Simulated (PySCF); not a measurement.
# 1,2,3-trifluorobenzene (F-1,3) (C6H3F3): geometry, NMR shifts, spin-spin couplings and electronic excitations

Aim: predict the NMR shifts, spin-spin couplings and electronic excitations of 1,2,3-trifluorobenzene (F-1,3) (C6H3F3) (`Fc1cccc(F)c1F`).

Programs: PySCF 2.14.0, with density-fitted response routines of our own. Each step states its level of theory. These are calculated values for one molecule in the gas phase, unless marked as measured. Atoms count from 0, in the outputs and in this text.

**1. Starting geometry**

12 atoms, charge 0, multiplicity 1; geometry from: GFN2-xTB.

Bonds of the start (Å): F0–C1 1.34, C1–C2 1.38, C2–C3 1.38, C3–C4 1.38, C4–C5 1.38, C5–F6 1.34, C5–C7 1.39, C7–F8 1.34, C7–C1 1.39, C2–H9 1.08, C3–H10 1.08, C4–H11 1.08.

**2. Geometry optimisation at PBE0-D3(BJ)/def2-SVP**

What the job is given:

```
{"job": {"xc": "PBE0", "basis": "def2-SVP", "d3": "d3bj", "grid": 1, "kind": "geom"}, "charge": 0, "multiplicity": 1}
F     -0.766663     2.583550     0.079783
C     -0.404225     1.294209     0.039029
C     -1.377524     0.311041     0.009135
C     -1.000429    -1.019632    -0.033537
C      0.337902    -1.371211    -0.045892
C      1.302520    -0.379525    -0.015590
F      2.599290    -0.716345    -0.027845
C      0.946724     0.964221     0.027343
F      1.883980     1.919053     0.057212
H     -2.414723     0.604539     0.019955
H     -1.755981    -1.788254    -0.057608
H      0.650325    -2.402333    -0.078014
```

**Question.** This job is followed by: GIAO PBE0/pcSseg-1 NMR shielding, non-relativistic, gas phase; B3LYP/pcJ-1 indirect spin-spin coupling, non-relativistic, gas phase; TDDFT CAM-B3LYP/def2-SVPD, vertical, gas phase, core orbitals frozen in the response; GIAO B3LYP/pcSseg-2 NMR shielding, non-relativistic, gas phase. Predict these results of the whole session: point group; rotational constants (main isotopes); 13C shifts against TMS (PBE0/pcSseg-1, means over atoms taken as alike); 1H shifts against TMS (PBE0/pcSseg-1, means over atoms taken as alike); 19F shifts against CFCl3 (PBE0/pcSseg-1, means over atoms taken as alike); largest coupling of the table (B3LYP/pcJ-1); lowest singlet (CAM-B3LYP/def2-SVPD); brightest single state of those computed; lowest triplet; vertical ionisation energy (ΔSCF); range of the shift of C1.

**Answer**, as computed:

| quantity | value |
| --- | --- |
| point group | C2v |
| rotational constants (main isotopes) | 2.33, 1.76, 1.00 GHz |
| 13C shifts against TMS (PBE0/pcSseg-1, means over atoms taken as alike) | 159.9, 147.9, 127.6, 117.3 ppm |
| 1H shifts against TMS (PBE0/pcSseg-1, means over atoms taken as alike) | 7.11, 7.04 ppm |
| 19F shifts against CFCl3 (PBE0/pcSseg-1, means over atoms taken as alike) | -135.8, -168.2 ppm |
| measured, and computed on the same scale | F0 δ -135.4, -135.8; F8 δ -161.8, -168.2 ppm |
| largest coupling of the table (B3LYP/pcJ-1) | 1J(C,F) C7–F8, -318.1 Hz |
| lowest singlet (CAM-B3LYP/def2-SVPD) | 5.45 eV (227 nm), f = 0.000 |
| brightest single state of those computed | state 6, 7.13 eV, f = 0.605 |
| lowest triplet | 4.07 eV |
| vertical ionisation energy (ΔSCF) | 9.76 eV |
| range of the shift of C1 | 159.9 to 165.6 ppm |

Over 8 steps the energy fell by 0.035 eV; of the close pairs, C7–F8 changed most, 1.338 to 1.322 Å. No frequency check was run at this level, so the end point may be a saddle. At PBE0/pcSseg-1: Shielding is most anisotropic at C3 (span 228 ppm, paramagnetic term -198 ppm). 2 measured 19F shifts can be compared: mean absolute error 3.4 ppm, mean signed error -3.4 ppm. Vibration, temperature and solvent are missing from the calculation, and it holds one conformer, so part of the miss against the measured shifts is not the functional's. In the run at B3LYP/pcJ-1, the largest coupling of the table is C7–F8, -318.1 Hz, of which the Fermi-contact term gives -316.9 Hz. Density functionals describe couplings to fluorine poorly, F–F couplings above all, so those rows are rough. The first singlet state (HOMO→LUMO+1 0.50, HOMO−1→LUMO 0.49) lies at 5.45 eV and is dark; of the 10 states computed, the strongest absorption comes from state 6 at 7.13 eV. The lowest triplet lies 1.38 eV below the lowest singlet (triplets in Tamm-Dancoff, singlets in full TDDFT). ΔSCF puts the ionisation energy at 9.76 eV, 0.83 eV above −ε(HOMO). In ppm, C1 (with its like atoms) moves most: its shift spreads over 5.8 ppm, from 159.9 (PBE0/pcSseg-1) to 165.6 (B3LYP/pcSseg-2).

**Sources of the measured values.**

G. Saielli, R. Bini, A. Bagno, Computational 19F NMR. 2. Organic compounds, RSC Adv. 2014, ESI (exp. from Berger-Braun-Kalinowski 1994 and Everett 1995) reports: 19F shift of F0, F6 against CFCl3 (phase not stated) -135.4 ppm; 19F shift of F8 against CFCl3 (phase not stated) -161.8 ppm.

Wall time of the runs with 12 atoms in the input: PBE0/pcSseg-1 NMR shielding, 14 s; B3LYP/pcJ-1 indirect spin-spin coupling, 48 s; B3LYP/pcSseg-2 NMR shielding, 60 s; PBE0-D3(BJ)/def2-SVP geometry optimisation, 65 s; TDDFT CAM-B3LYP/def2-SVPD, 96 s. They ran on one thread (processor not recorded). Each time covers all that its run computed.
